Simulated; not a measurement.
# Os: varying the input, part 2 of 2

The task: vary one input for Os at random, run each variation, and where one fails, undo its changes one group at a time.

DFT PBE, scalar-relativistic, plane waves, PAW for the reference; the trials change it, as their inputs show. Earlier steps stand in the parts before.

These settings were drawn at random to show what each does; none of the numbers is a converged property of the crystal.

The input of step 2, to which the differences refer:

```yaml
crystal:
  lattice:
    - [0.0, 1.9220413878, 1.9220413878]
    - [1.9220413878, 0.0, 1.9220413878]
    - [1.9220413878, 1.9220413878, 0.0]
  atoms:
    - { symbol: Os, position: [0.0, 0.0, 0.0] }
basis:
  ecutwfc: 420
kpoints:
  mp_grid: { grid: [10, 10, 10] }
hamiltonian:
  xc: pbe
scf:
  occupations: { method: gaussian, width: 0.1 }
output:
  forces: true
  stress: true
  eigenvalues: true
```

## Step 7: Trial 5

This is Os in the fcc structure; at room conditions it is hcp.

Edit input.yaml of step 2 so:

```diff
@@ -10,7 +10,9 @@
 kpoints:
-  mp_grid: { grid: [10, 10, 10] }
+  mp_grid: { grid: [2, 2, 2] }
 hamiltonian:
   xc: pbe
+  dispersion: d3bj
 scf:
   occupations: { method: gaussian, width: 0.1 }
+  max_iter: 52
 output:
@@ -19 +21,4 @@
   eigenvalues: true
+magnetization:
+  spin_polarized: true
+  initial_magnetization: 20
```

Launch:

```bash
> dft run input.yaml --threads 1 --pin off --max-ram 1331MiB --backend cpu --events-out ev --progress --plain --runs-dir out
```

Log (excerpt; [...] marks lines left out):

```text
Warning: where an SCF of this run starts from atoms to list the orders of its open shells, Os (site 0, from 0) starts with 4.00 μB on its 5d shell, in the place of the 20.00 μB that the deck gives it: its open shells can hold no more by Hund's first rule. To start from spheres of the [...]
Warning: RAYON_NUM_THREADS=1 ignored (pool sized by the plan → 1); use --threads N
[...]
Pseudopotentials: kind: paw
Pseudopotential: Os, paw, valence charge 16, recommended cutoff 420 eV (normal), Os.paw
Functional definition: PBE
[...]
Crystal: 1 atoms, lattice volume = 14.201 Å³
Basis set: ecut = 420 eV, 283 PW (Γ), exchange–correlation on 40×40×40 points (8 copies of the dense FFT grid, shifted against one another)
Bands: 22, of which v1, the nominal top of the filled ones, is band 8 counted from 1 (7 counted from 0)
Symmetry: 48 space group operations
Space group: Fm-3m (ITA 225), of the structure as read, at distance tolerance 2.4e-5 Å
Magnetic group: BNS 225.116 (UNI 1618), of the structure as read, at distance tolerance 2.4e-5 Å
k-points: 3 of 8
[...]
SCF iter  12: F=-11381.647622 eV  HF=-11381.647622 eV  |F-HF|=7.28e-12  |Δ(HF+E_count)|=  4.18e-11  Δρ=1.49e-7 (↑1.49e-7 ↓1.37e-8)  dr2=2.85e-12  dr2_m=6.71e-13  M=1.000 μB ∫|m|=1.001 μB  ethr=1.00e-12  ⟨swp⟩=5.3  Hψ=491  notcnv=0
[...]
SCF converged after 12 iterations
Magnetization: 1.0000 μB (8.5000 up, 7.5000 down)
Absolute magnetization: 1.0015 μB (∫|ρ↑−ρ↓|, with the PAW one-centre terms)
Spin contamination: 0.0004 ħ² per cell (⟨S²⟩ above its minimum at these occupations)
Per-site moments (μB) at R_I (Å): [(0.8200637687894345, 1.1212480117035306)]
Free energy (F): -11381.647622 eV
[...]
E sigma→0 (E₀):  -11381.625293 eV
Entropy (-TS):   -0.044659 eV (-44.659 meV/atom)
Fermi energy:    27.439010 eV
[...]
--- Forces (eV/Å), atoms counted from 1 ---
  atom   1  Os     0.00000000     0.00000000    -0.00000000
[...]
--- Stress (GPa, compression-positive) ---
       42.439303       0.000000       0.000000
       -0.000000      42.439303      -0.000000
        0.000000      -0.000000      42.439303
  P = ⅓ Tr σ = 42.4393 GPa (424.393 kbar)
--- Band table (eV; the first three rows and the last of 6) ---
[... band rows left out ...]
[...]
```

It took 1.4 s on 1 thread of an x86-64 CPU, shared host; peak memory 0.28 GiB.

The run converges in 12 SCF iterations on 3 irreducible k-points: pressure 42.44 GPa, no gap on the mesh, cell moment 1.00 μB. It warns that the starting moments were lost.

## Step 8: Trial 6

input.yaml

```yaml
crystal:
  lattice:
    - [0.0, 1.9220413878, 1.9220413878]
    - [1.9220413878, 0.0, 1.9220413878]
    - [1.9220413878, 1.9220413878, 0.0]
  atoms:
    - { symbol: Os, position: [0.0, 0.0, 0.0] }
  symmetry: { detect: false }
basis:
  ecutwfc: 420
kpoints:
  mp_grid: { grid: [4, 4, 4] }
  band_path: { path: [[0, 0, 0], [0.5, 0, 0], [0.5, 0.5, 0.5]], npoints: 4 }
hamiltonian:
  xc: blyp
scf:
  occupations: { method: fermi_dirac, width: "0.02 Ry" }
  mixing: { algorithm: broyden }
  max_iter: 65
output:
  forces: true
  stress: true
  eigenvalues: true
```

Launch:

```bash
> dft run input.yaml --threads 1 --pin off --max-ram 1331MiB --backend cpu --events-out ev --progress --plain --runs-dir out
```

Log (excerpt; [...] marks lines left out):

```text
[...]
NSCF: frozen V_eff on 9 k-points
SCF converged after 6 iterations
Stability not checked: this state was not tested for a lower state beside it, because the mixer in use, unlike msr1, does not test its closes by its own steps (another_mixer; see scf.mixing.algorithm and scf.lower_state_search)
Free energy (F): -11409.425947 eV
[...]
E sigma→0 (E₀):  -11409.280351 eV
Entropy (-TS):   -0.291193 eV (-291.193 meV/atom)
Fermi energy:    25.735317 eV
[...]
--- Forces (eV/Å), atoms counted from 1 ---
  atom   1  Os    -0.00000007     0.00000002     0.00000002
[...]
--- Stress (GPa, compression-positive) ---
       21.432733      -0.000062       0.000023
       -0.000062      21.432678       0.000046
        0.000023       0.000046      21.432642
  P = ⅓ Tr σ = 21.4327 GPa (214.327 kbar)
--- Band table (eV; the first three rows and the last of 36) ---
  k-point 0: bands = ["-60.3407", "-19.2659", "-19.2659", "-19.2659", "15.4594", "23.0638", "23.0638", "23.0638", "26.0312", "26.0312", "39.6357", "45.1407"]
[...]
```

Run time: 2.1 s. Hardware: 1 thread of an x86-64 CPU, shared host; peak memory 0.27 GiB.

The run converges in 6 SCF iterations on 36 irreducible k-points: pressure 21.43 GPa, no gap on the mesh.

## Step 9: Trial 7

Edit input.yaml of step 2 so:

```diff
@@ -15,2 +15,4 @@
   occupations: { method: gaussian, width: 0.1 }
+  mixing: { ndim: 0 }
+  max_iter: 93
 output:
@@ -18,2 +20,2 @@
   stress: true
-  eigenvalues: true
+  eigenvalues: false
```

Launch:

```bash
> dft run input.yaml --threads 1 --pin off --max-ram 1331MiB --backend cpu --events-out ev --progress --plain --runs-dir out
```

Log:

```text
Error: invalid value for `scf.mixing.ndim`: must be ≥ 1; got 0
```

Wall time 0.02 s (1 thread, shared host); peak memory 0.06 GiB.

The program refuses the input.

## Step 10: Trial 7, with the mixing set back

Edit input.yaml of step 9 so:

```diff
@@ -15,3 +15,2 @@
   occupations: { method: gaussian, width: 0.1 }
-  mixing: { ndim: 0 }
   max_iter: 93
```

Launch:

```bash
> dft run input.yaml --threads 1 --pin off --max-ram 1331MiB --backend cpu --events-out ev --progress --plain --runs-dir out
```

Log (excerpt; [...] marks lines left out):

```text
settings of this run that can trade accuracy for cost: output.eigenvalues: false. Do not mix this run's numbers with those of runs without the same settings; the input reference describes each key
Warning: RAYON_NUM_THREADS=1 ignored (pool sized by the plan → 1); use --threads N
[...]
Pseudopotentials: kind: paw
Pseudopotential: Os, paw, valence charge 16, recommended cutoff 420 eV (normal), Os.paw
Functional definition: PBE
[...]
Crystal: 1 atoms, lattice volume = 14.201 Å³
Basis set: ecut = 420 eV, 283 PW (Γ), exchange–correlation on 40×40×40 points (8 copies of the dense FFT grid, shifted against one another)
Bands: 12, of which v1, the nominal top of the filled ones, is band 8 counted from 1 (7 counted from 0)
Symmetry: 48 space group operations
Space group: Fm-3m (ITA 225), of the structure as read, at distance tolerance 2.4e-5 Å
k-points: 47 of 1000
[...]
SCF iter   1: F=—  HF=-11384.371226 eV  |F-HF|=—  |Δ(HF+E_count)|=         —  Δρ=4.44e-3  dr2=7.47e-4  ethr=1.77e-3  ⟨swp⟩=5.0  Hψ=2841  notcnv=0
[...]
SCF iter   6: F=-11384.371679 eV  HF=-11384.371679 eV  |F-HF|=6.91e-11  |Δ(HF+E_count)|=   1.01e-9  Δρ=1.35e-6  dr2=1.37e-10  ethr=1.04e-11  ⟨swp⟩=1.6  Hψ=1602  notcnv=0
[...]
SCF converged after 6 iterations
Free energy (F): -11384.371679 eV
[...]
E sigma→0 (E₀):  -11384.367484 eV
Entropy (-TS):   -0.008390 eV (-8.390 meV/atom)
Fermi energy:    25.494268 eV
[...]
--- Forces (eV/Å), atoms counted from 1 ---
  atom   1  Os    -0.00000000     0.00000000     0.00000000
[...]
--- Stress (GPa, compression-positive) ---
        4.267343       0.000000      -0.000000
        0.000000       4.267343       0.000000
       -0.000000       0.000000       4.267343
  P = ⅓ Tr σ = 4.2673 GPa (42.673 kbar)
settings of this run that can trade accuracy for cost: output.eigenvalues: false. Do not mix this run's numbers with those of runs without the same settings; the input reference describes each key
```

Run time: 1.4 s. Hardware: 1 thread of an x86-64 CPU, shared host; peak memory 0.27 GiB.

The run converges in 6 SCF iterations on 47 irreducible k-points: the reference's energy to 0.01 meV per atom, pressure 4.27 GPa.

## Step 11: Trial 8

Edit input.yaml of step 2 so:

```diff
@@ -14,3 +14,6 @@
 scf:
-  occupations: { method: gaussian, width: 0.1 }
+  occupations: { method: tetrahedron_uncorrected }
+  mixing: { beta: -0.3 }
+  eigensolver: { kind: davidson, full_accuracy: true }
+  max_iter: 55
 output:
```

Launch:

```bash
> dft run input.yaml --threads 1 --pin off --max-ram 1331MiB --backend cpu --events-out ev --progress --plain --runs-dir out
```

Log:

```text
Error: invalid value for `scf.mixing.beta`: must be finite and in (0, 1]; got -0.3
```

Run time: 0.03 s. Hardware: 1 thread, shared host; peak memory 0.06 GiB.

The program refuses the input.

## Step 12: Trial 8, with the mixing set back

Edit input.yaml of step 11 so:

```diff
@@ -15,3 +15,2 @@
   occupations: { method: tetrahedron_uncorrected }
-  mixing: { beta: -0.3 }
   eigensolver: { kind: davidson, full_accuracy: true }
```

Launch:

```bash
> dft run input.yaml --threads 1 --pin off --max-ram 1331MiB --backend cpu --events-out ev --progress --plain --runs-dir out
```

Log (excerpt; [...] marks lines left out):

```text
Warning: RAYON_NUM_THREADS=1 ignored (pool sized by the plan → 1); use --threads N
[...]
Pseudopotentials: kind: paw
Pseudopotential: Os, paw, valence charge 16, recommended cutoff 420 eV (normal), Os.paw
Functional definition: PBE
[...]
davidson cushion auto → on  (no smearing: the cushion is to keep the highest requested band from converging to the state above it; pin scf.eigensolver.cushion to override)
Crystal: 1 atoms, lattice volume = 14.201 Å³
Basis set: ecut = 420 eV, 283 PW (Γ), exchange–correlation on 40×40×40 points (8 copies of the dense FFT grid, shifted against one another)
Bands: 12, of which v1, the nominal top of the filled ones, is band 8 counted from 1 (7 counted from 0)
Symmetry: 48 space group operations
Space group: Fm-3m (ITA 225), of the structure as read, at distance tolerance 2.4e-5 Å
k-points: 47 of 1000
[...]
SCF iter   1: F=—  HF=-11384.302370 eV  |F-HF|=—  |Δ(HF+E_count)|=         —  Δρ=4.36e-3  dr2=3.78e-4  ethr=1.00e-12  ⟨swp⟩=13.0  Hψ=5947  notcnv=0  reapply=37
[...]
SCF iter   6: F=-11384.303436 eV  HF=-11384.303436 eV  |F-HF|=9.09e-12  |Δ(HF+E_count)|=  1.36e-10  Δρ=4.03e-7  dr2=3.49e-12  ethr=1.00e-12  ⟨swp⟩=2.5  Hψ=1340  notcnv=0
[...]
SCF converged after 6 iterations
Free energy (F): -11384.303436 eV
[...]
E sigma→0 (E₀):  -11384.303436 eV
Entropy (-TS):   -0.001254 eV (-1.254 meV/atom)
Fermi energy:    25.439763 eV
[...]
--- Forces (eV/Å), atoms counted from 1 ---
  atom   1  Os    -0.00000000     0.00000000     0.00000000
[...]
--- Stress (GPa, compression-positive) ---
        5.546576       0.000000      -0.000000
        0.000000       5.546576       0.000000
        0.000000      -0.000000       5.546576
  P = ⅓ Tr σ = 5.5466 GPa (55.466 kbar)
--- Band table (eV; the first three rows and the last of 47) ---
  k-point 0: bands = ["-61.0124", "-19.9228", "-19.9228", "-19.9228", "14.7313", "22.4939", "22.4939", "22.4939", "25.4925", "25.4925", "38.7790", "44.4203"]
[...]
```

Wall time 1.9 s (1 thread of an x86-64 CPU, shared host); peak memory 0.26 GiB.

The run converges in 6 SCF iterations on 47 irreducible k-points: energy 64.0 meV per atom above the reference, pressure 5.55 GPa, no gap on the mesh.

## Step 13: The trials side by side

What follows sums up all 2 parts.

| trial | keys drawn | first outcome | set back | last run, energy against the reference (per atom) | its CPU time |
| --- | --- | --- | --- | --- | --- |
| 1 | the wavefunction cutoff, the occupations, the solver, the symmetry keys | converged | none | -26.8 meV | 11 s |
| 2 | the wavefunction cutoff, the symmetry keys, the task, the functional | converged | none | n/a | 1.7 s |
| 3 | the SCF limits, the occupations, the task, the functional | converged | none | n/a | 1.5 s |
| 4 | the structure, the wavefunction cutoff, the SCF limits, the density cutoff, the spin settings, the functional | converged | none | n/a | 1.2 s |
| 5 | the dispersion correction, the k-points, the spin settings | converged | none | n/a | 1.4 s |
| 6 | the k-points, the mixing, the occupations, the symmetry keys, the task, the functional | converged | none | n/a | 2.1 s |
| 7 | the mixing, the outputs asked | refused | the mixing | 0.00 meV | 1.4 s |
| 8 | the mixing, the occupations, the solver | refused | the mixing | 64.0 meV | 1.9 s |

Of the 8 drawn inputs in this table 6 converged at once. Energies (at zero smearing) are compared only where functional, U, dispersion, potentials, charge, fields and number of atoms are the reference's. The inputs are trials, many of them unsound on purpose. Their numbers show the effect of the settings and aren't properties of the material.
